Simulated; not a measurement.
# BN: a line through an energy map, part 2 of 2

Aim: follow the energy of BN (P6_3/mmc, No. 194; 4 atoms in the cell) along one coordinate, normal strain along x, with the other held at normal strain along z = −3.7 %.

DFT PBEsol, scalar-relativistic, plane waves, PAW. The steps go on from the part before.

### 7 Grid point (3.7 %, −3.7 %)

Input file input.yaml:

```yaml
crystal:
  lattice:
    - [2.5956647953, 0.0, 0.0]
    - [-1.2978323977, 2.1683338019, 0.0]
    - [0.0, 0.0, 6.7759457536]
  atoms:
    - { symbol: B, position: [0.3333333333, 0.6666666667, 0.25] }
    - { symbol: B, position: [0.6666666667, 0.3333333333, 0.75] }
    - { symbol: "N", position: [0.3333333333, 0.6666666667, 0.75] }
    - { symbol: "N", position: [0.6666666667, 0.3333333333, 0.25] }
basis:
  ecutwfc: 520.0
kpoints:
  mp_grid: { grid: [12, 12, 4] }
hamiltonian:
  xc: pbesol
  pseudopotentials: { kind: paw, paw: { folder: soft_1 } }
scf:
  occupations: { method: gaussian, width: 0.05 }
output:
  forces: true
  stress: true
  eigenvalues: true
relax:
  adjacent_minimum: "off"
  f_tol: 0.01
  max_steps: 30
```

Command:

```sh
$ dft run input.yaml --threads 1 --pin off --max-ram 2048MiB --backend cpu --events-out ev --progress --plain --runs-dir out
```

Log (excerpt; [...] marks lines left out):

```text
Warning: <dir> the record states the generating functional pbe (its physics header spells it `PBE`), which answers neither for hamiltonian.xc's functional nor for the pbesol family's — results may be inconsistent (PPs are generated against a specific XC)
[...]
Warning: output.stress: scf.convergence.dr2_threshold = 1e-7 eV (the SCF's general default) is looser than the 4e-10 eV advised for a printed stress (1e-10 eV for each atom of the cell: 4). What an SCF threshold leaves in a stress goes as its square root, and in the free energy as the [...]
Warning: RAYON_NUM_THREADS=1 ignored (pool sized by the plan → 1); use --threads N
[...]
Pseudopotentials: kind: paw
Pseudopotential: B, paw, valence charge 3, recommended cutoff 420 eV (normal), <dir>
Pseudopotential: N, paw, valence charge 5, recommended cutoff 420 eV (normal), <dir>
Functional definition: PBEsol
[...]
Crystal: 4 atoms, lattice volume = 38.137 Å³
Basis set: ecut = 520 eV, 1041 PW (Γ), exchange–correlation on 40×40×108 points (8 copies of the dense FFT grid, shifted against one another)
Bands: 12, of which v1, the nominal top of the filled ones, is band 8 counted from 1 (7 counted from 0)
[...]
SCF converged after 3 iterations
Free energy (F): -1067.450816 eV
[...]
E sigma→0 (E₀):  -1067.450816 eV
Fermi energy:    6.207104 eV
[...]
--- Forces (eV/Å), atoms counted from 1 ---
  atom   1  B      0.00000000    -0.00504810     0.00000000
  atom   2  B     -0.00000000     0.00504810     0.00000000
  atom   3  N      0.00000000    -0.00526755     0.00000000
  atom   4  N     -0.00000000     0.00526755     0.00000000
[...]
--- Stress (GPa, compression-positive) ---
      -28.533210      -0.000000       0.000000
       -0.000000      -6.431990       0.000000
        0.000000       0.000000       0.416333
  P = ⅓ Tr σ = -11.5163 GPa (-115.163 kbar)
--- Band table (eV; the first three rows and the last of 129) ---
  k-point 0: bands = ["-13.2882", "-13.0235", "-1.8056", "0.2036", "2.6112", "2.6477", "2.9391", "2.9710", "9.0612", "13.8999", "14.7644", "14.9868"]
[...]
--- Relaxed structure (4 steps of the walk, 4 accepted, 0 SCFs on fresh bases) ---
  F+E_penalty+E_count = -1067.45081556 eV   max|allowed force component| = 5.268e-3 eV/Å
  atoms:
    - { symbol: B, position: [0.3396517775182643, 0.6793035550365287, 0.25] }
    - { symbol: B, position: [0.6603482224817356, 0.3206964449634712, 0.7500000000000001] }
    - { symbol: N, position: [0.3248773128966214, 0.6497546257932428, 0.7500000000000001] }
    - { symbol: N, position: [0.6751226871033784, 0.35024537420675694, 0.25] }
```

It took 5.1 s on 1 thread of AMD EPYC 9R45 (Zen 5), shared host; peak memory 0.4 GiB.

The steps of the relaxation:

```
step  E - E(step 1) (eV/cell)  largest force component (eV/Å)
   1                   0.0000                          0.3606
   2                  -0.0023                          0.2190
   3                  -0.0035                          0.0051
   4                  -0.0035                          0.0053
```

Step 1 is the start.

That is 32 meV/atom from the zero.

### 8 Grid point (7.3 %, −3.7 %)

input.yaml, as its differences from that of step 7:

```diff
@@ -2,4 +2,4 @@
   lattice:
-    - [2.5956647953, 0.0, 0.0]
-    - [-1.2978323977, 2.1683338019, 0.0]
+    - [2.6873030046, 0.0, 0.0]
+    - [-1.3436515023, 2.1683338019, 0.0]
     - [0.0, 0.0, 6.7759457536]
```

Command:

```sh
$ dft run input.yaml --threads 1 --pin off --max-ram 2048MiB --backend cpu --events-out ev --progress --plain --runs-dir out
```

Log (excerpt; [...] marks lines left out):

```text
Warning: <dir> the record states the generating functional pbe (its physics header spells it `PBE`), which answers neither for hamiltonian.xc's functional nor for the pbesol family's — results may be inconsistent (PPs are generated against a specific XC)
[...]
Warning: output.stress: scf.convergence.dr2_threshold = 1e-7 eV (the SCF's general default) is looser than the 4e-10 eV advised for a printed stress (1e-10 eV for each atom of the cell: 4). What an SCF threshold leaves in a stress goes as its square root, and in the free energy as the [...]
Warning: RAYON_NUM_THREADS=1 ignored (pool sized by the plan → 1); use --threads N
[...]
Pseudopotentials: kind: paw
Pseudopotential: B, paw, valence charge 3, recommended cutoff 420 eV (normal), <dir>
Pseudopotential: N, paw, valence charge 5, recommended cutoff 420 eV (normal), <dir>
Functional definition: PBEsol
[...]
Crystal: 4 atoms, lattice volume = 39.483 Å³
Basis set: ecut = 520 eV, 1049 PW (Γ), exchange–correlation on 40×40×108 points (8 copies of the dense FFT grid, shifted against one another)
Bands: 12, of which v1, the nominal top of the filled ones, is band 8 counted from 1 (7 counted from 0)
[...]
SCF converged after 4 iterations
Free energy (F): -1067.111270 eV
[...]
E sigma→0 (E₀):  -1067.111270 eV
Fermi energy:    5.915312 eV
[...]
--- Forces (eV/Å), atoms counted from 1 ---
  atom   1  B     -0.00000000     0.00001183     0.00000000
  atom   2  B      0.00000000    -0.00001183     0.00000000
  atom   3  N     -0.00000000     0.00003109     0.00000000
  atom   4  N      0.00000000    -0.00003109     0.00000000
[...]
--- Stress (GPa, compression-positive) ---
      -51.386108      -0.000000       0.000000
       -0.000000     -11.355639       0.000000
        0.000000       0.000000       0.285242
  P = ⅓ Tr σ = -20.8188 GPa (-208.188 kbar)
--- Band table (eV; the first three rows and the last of 129) ---
  k-point 0: bands = ["-13.2810", "-13.0120", "-1.8513", "0.1917", "2.2168", "2.2597", "2.6811", "2.7160", "8.7046", "13.3294", "13.4052", "14.0430"]
[...]
--- Relaxed structure (5 steps of the walk, 5 accepted, 0 SCFs on fresh bases) ---
  F+E_penalty+E_count = -1067.11126977 eV   max|allowed force component| = 3.109e-5 eV/Å
  atoms:
    - { symbol: B, position: [0.34728773124615675, 0.6945754624923136, 0.24999999999999997] }
    - { symbol: B, position: [0.6527122687538431, 0.30542453750768633, 0.75] }
    - { symbol: N, position: [0.3160304145092302, 0.6320608290184605, 0.75] }
    - { symbol: N, position: [0.6839695854907697, 0.3679391709815395, 0.24999999999999997] }
```

Wall time 6.3 s (1 thread of AMD EPYC 9R45 (Zen 5), shared host); peak memory 0.41 GiB.

The steps of the relaxation:

| step | energy from step 1 (eV/cell) | largest force component (eV/Å) |
| --- | --- | --- |
| 1 | 0.0000 | 0.5183 |
| 2 | -0.0055 | 0.3087 |
| 3 | -0.0082 | 0.0113 |
| 4 | -0.0082 | 0.0115 |
| 5 | -0.0082 | 0.0000 |

Step 1 is the start.

Energy on the map's scale: 116 meV/atom.

### 9 Grid point (11.0 %, −3.7 %)

input.yaml, as its differences from that of step 8:

```diff
@@ -2,4 +2,4 @@
   lattice:
-    - [2.6873030046, 0.0, 0.0]
-    - [-1.3436515023, 2.1683338019, 0.0]
+    - [2.7791915914, 0.0, 0.0]
+    - [-1.3895957957, 2.1683338019, 0.0]
     - [0.0, 0.0, 6.7759457536]
```

Command:

```sh
$ dft run input.yaml --threads 1 --pin off --max-ram 2048MiB --backend cpu --events-out ev --progress --plain --runs-dir out
```

Log (excerpt; [...] marks lines left out):

```text
[...]
relax step   4: F+E_penalty+E_count = -1066.60017562 eV  Δ(F+E_penalty+E_count) = -3.373e-5 eV  max|allowed force component| = 8.176e-4 eV/Å  Δτ_max = 0.0010 Å  (4 SCF iters, accepted)
SCF converged after 4 iterations
Free energy (F): -1066.600176 eV
[...]
E sigma→0 (E₀):  -1066.600176 eV
Fermi energy:    5.681653 eV
[...]
--- Forces (eV/Å), atoms counted from 1 ---
  atom   1  B      0.00000000    -0.00081758     0.00000000
  atom   2  B      0.00000000     0.00081758     0.00000000
  atom   3  N      0.00000000    -0.00042302     0.00000000
  atom   4  N      0.00000000     0.00042302     0.00000000
[...]
--- Stress (GPa, compression-positive) ---
      -69.081429       0.000000       0.000000
        0.000000     -14.968450       0.000000
        0.000000       0.000000       0.125713
  P = ⅓ Tr σ = -27.9747 GPa (-279.747 kbar)
--- Band table (eV; the first three rows and the last of 129) ---
  k-point 0: bands = ["-13.2762", "-13.0035", "-1.8988", "0.1740", "1.9326", "1.9822", "2.3654", "2.4052", "8.2977", "11.9737", "12.8993", "13.1240"]
[...]
--- Relaxed structure (4 steps of the walk, 4 accepted, 0 SCFs on fresh bases) ---
  F+E_penalty+E_count = -1066.60017562 eV   max|allowed force component| = 8.176e-4 eV/Å
  atoms:
    - { symbol: B, position: [0.3561070205538966, 0.7122140411077933, 0.25] }
    - { symbol: B, position: [0.6438929794461034, 0.28778595889220676, 0.7500000000000001] }
    - { symbol: N, position: [0.3070457268370186, 0.6140914536740373, 0.7500000000000001] }
    - { symbol: N, position: [0.6929542731629812, 0.3859085463259626, 0.25] }
```

Wall time 5.8 s (1 thread of AMD EPYC 9R45 (Zen 5), shared host); peak memory 0.41 GiB.

Energy on the map's scale: 244 meV/atom.

### 10 What came out

What follows sums up all 2 parts.

| normal strain along x (%) | step | energy (meV/atom) | slope (meV/atom per %) | pressure (GPa) | band gap on the k-mesh (eV) |
| --- | --- | --- | --- | --- | --- |
| −11.0 | 3 | 362 | −72 | 53 | 3.60 |
| −7.3 | 4 | 151 | −44 | 32 | 3.94 |
| −3.7 | 5 | 36 | −20 | 15 | 4.14 |
| 0.0 | 6 | 0.5 | 0 | 0 | 4.21 |
| 3.7 | 7 | 32 | 16 | −12 | 4.02 |
| 7.3 | 8 | 116 | 29 | −21 | 3.85 |
| 11.0 | 9 | 244 | 40 | −28 | 3.67 |

Energies count from the relaxed crystal. Slopes come from the forces (and the stress, where the cell changes), not from differences of energies.

What this shows: The lowest point of the line is at 0.0 %, 0.5 meV/atom from the zero. Energies and slopes round the minimum, fitted together, put the minimum at 0.00 %, with a curvature of about 4.9 meV/atom per %². Divided by the reference volume, that is a stiffness of about 830 GPa for this pattern of strain. The well is lopsided: two grid steps out, the energy rises by 151 meV/atom towards smaller values and 116 meV/atom towards larger ones. The highest point computed, at −11.0 %, lies 362 meV/atom above the lowest. This is one cut through a surface in two coordinates; the map's lowest point lies off it.

The gaps are Kohn-Sham values of a semilocal functional, not quasiparticle or optical gaps. Such gaps usually fall short of the measured ones.
